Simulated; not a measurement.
Run this with the program's Python interface and show what comes out.

`defect.py`
```python
"""A substitution in a supercell of Al2O3, against the perfect cell."""

import warnings

import dft as az
from ase import Atoms
import numpy as np

warnings.simplefilter("ignore", az.DeckWarning)

atoms = Atoms(
    ["Al", "Al", "O", "O", "O"],
    scaled_positions=[
        [0.0, 0.0, 0.14999233],
        [0.0, 0.0, 0.85000767],
        [1 / 3, 2 / 3, 0.22231692],
        [2 / 3, 1 / 3, 0.0],
        [1 / 3, 2 / 3, 0.77768308],
    ],
    cell=[
        [2.88432495, 0.0, 0.0],
        [-1.44216247, 2.49789868, 0.0],
        [0.0, 0.0, 9.33675446],
    ],
    pbc=True,
)
xtal = az.Crystal.from_ase(atoms)
host = xtal.supercell(2, 2, 1)
defective = host.substitution("N", at=[1 / 3, 2 / 3, 0.77768308], replaces="O")

def prepare(structure):
    return (
        structure.calculation()
        .functional("pbesol")
        .pseudopotentials("paw")
        .basis(16 * az.Ha)
        .kpoints(3, 3, 1)
        .scf(tolerance=1e-09)
        .occupations("gaussian", width=0.05)
        .band_table()
    )


# the dielectric constant is a typed guess; take it from a response run in earnest
perfect = prepare(host).run(threads=1).report
calc = (
    prepare(defective)
    .charge(-1)
    .charged_corrections(epsilon=8.0)
    .relax(force_tolerance=0.02, max_steps=40)
)
outcome = calc.run(threads=1)
data = outcome.report

n_host, n_defect = len(perfect["lattice"]["sites"]), len(data["lattice"]["sites"])
print(f"perfect cell: {n_host} atoms, F = {perfect['free_energy_ev']:.4f} eV")
print(f"defect cell:  {n_defect} atoms, F = {data['free_energy_ev']:.4f} eV")
# chemical potentials are still to be added to this difference
print(f"difference {data['free_energy_ev'] - perfect['free_energy_ev']:.4f} eV (no chemical potentials)")
print(f"point-charge correction {outcome.charged_corrections().monopole_ev:.3f} eV at charge {-1:+d}")

start = np.array([site.position for site in defective.resolved().sites])
step = np.array([site.position_frac for site in outcome.lattice.sites]) - start
moved = np.linalg.norm((step - np.round(step)) @ outcome.lattice.cell_ang, axis=1)
print("relaxation by atom (A):", " ".join(f"{site.symbol}:{d:.3f}" for site, d in zip(outcome.lattice.sites, moved)))

pull = np.linalg.norm(data["forces_ev_ang"], axis=1)
for atom in np.argsort(-pull)[:5]:
    print(f"force on {outcome.lattice.sites[atom].symbol}{atom}: {pull[atom]:.3f} eV/A")
```

```console
$ python defect.py
perfect cell: 20 atoms, F = -10953.0162 eV
defect cell:  20 atoms, F = -10764.0695 eV
difference 188.9467 eV (no chemical potentials)
point-charge correction 0.352 eV at charge -1
relaxation by atom (A): Al:0.070 Al:0.136 O:0.058 O:0.091 N:0.149 Al:0.070 Al:0.136 O:0.041 O:0.091 O:0.051 Al:0.071 Al:0.179 O:0.041 O:0.091 O:0.051 Al:0.070 Al:0.136 O:0.041 O:0.087 O:0.051
force on N4: 0.004 eV/A
force on O18: 0.003 eV/A
force on Al0: 0.003 eV/A
force on Al5: 0.003 eV/A
force on Al15: 0.003 eV/A
```

Notes:
- Total energies depend on the potentials; only differences at equal settings carry meaning. A total without «per atom» is that of the cell as typed.
- The difference holds no chemical potentials.
- The structure is layered, and without a dispersion term the spacing of the layers is poorly determined.
- In a crystal with a gap the Fermi level's place inside it depends on smearing and mesh.
- This cell is a computed structure, which may not be the phase found in nature.
- The supercell is small, so the defect meets its images and the energies aren't those of an isolated defect; a partly filled defect level may also lower its energy by spin or distortion. For a charged cell the difference holds no correction, alignment or term for the electrons' reservoir.
- Wall time of the script: 78 s on 1 thread of Arm Neoverse V1, with other jobs on the host, peak memory 0.53 GiB.
